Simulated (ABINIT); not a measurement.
# NbAu2: single point with PBEsol

The system is NbAu2.

```
Au Nb
1.0
     4.61000    0.00000    0.00000
    -2.30500    3.99238    0.00000
     0.00000    0.00000    2.72000
Au Nb
2 1
Direct
  0.67318 0.34861 0.50692
  0.33378 0.66793 0.50631
  0.00649 0.00286 0.01283
```

The cell isn't the ideal one: atoms moved at random, drawn with an rms of 0.05 Å.

```
Program             : ABINIT 10.8.3 (patched build)
Task                : single point
Functional          : PBEsol
Potentials or basis : PseudoDojo NC SR PBEsol v0.4.1 standard
Cutoff              : 1116 eV
k mesh              : 7 × 7 × 10
Occupations         : fermi-dirac, width 0.05 eV
Spin                : no spin polarisation
```

- Pressure: 1.8 GPa
- Largest force: 0.698 eV/Å
- Band gap on the k mesh: none (metal or under the smearing width)
- Valence electrons inside the program's atomic spheres: Au 15.56; Nb 9.38

Forces on the atoms (eV/Å):
```
Au   0.135 -0.684  0.029
Au   0.028  0.533  0.032
Nb  -0.163  0.151 -0.061
```

Stress tensor (GPa, compression positive):
```
 3.62 -0.19  0.02
-0.19 -0.03 -0.02
 0.02 -0.02  1.90
```

Levels at points of the mesh, in eV from the Fermi level:
| k point | band 24 | band 25 | band 26 | band 27 | band 28 | band 29 |
| --- | --- | --- | --- | --- | --- | --- |
| (0.00, 0.00, 0.00) | -2.23 | -2.14 | -2.06 | 2.93 | 3.01 | 3.04 |
| (0.00, 0.00, 0.50) | 0.30 | 0.33 | 0.58 | 1.84 | 1.89 | 5.70 |

Run time: 21 min on 1 thread of Arm Neoverse V2, on a shared host, peak memory 0.57 GiB.

Spin-orbit coupling is left out, which matters for the levels of Au.
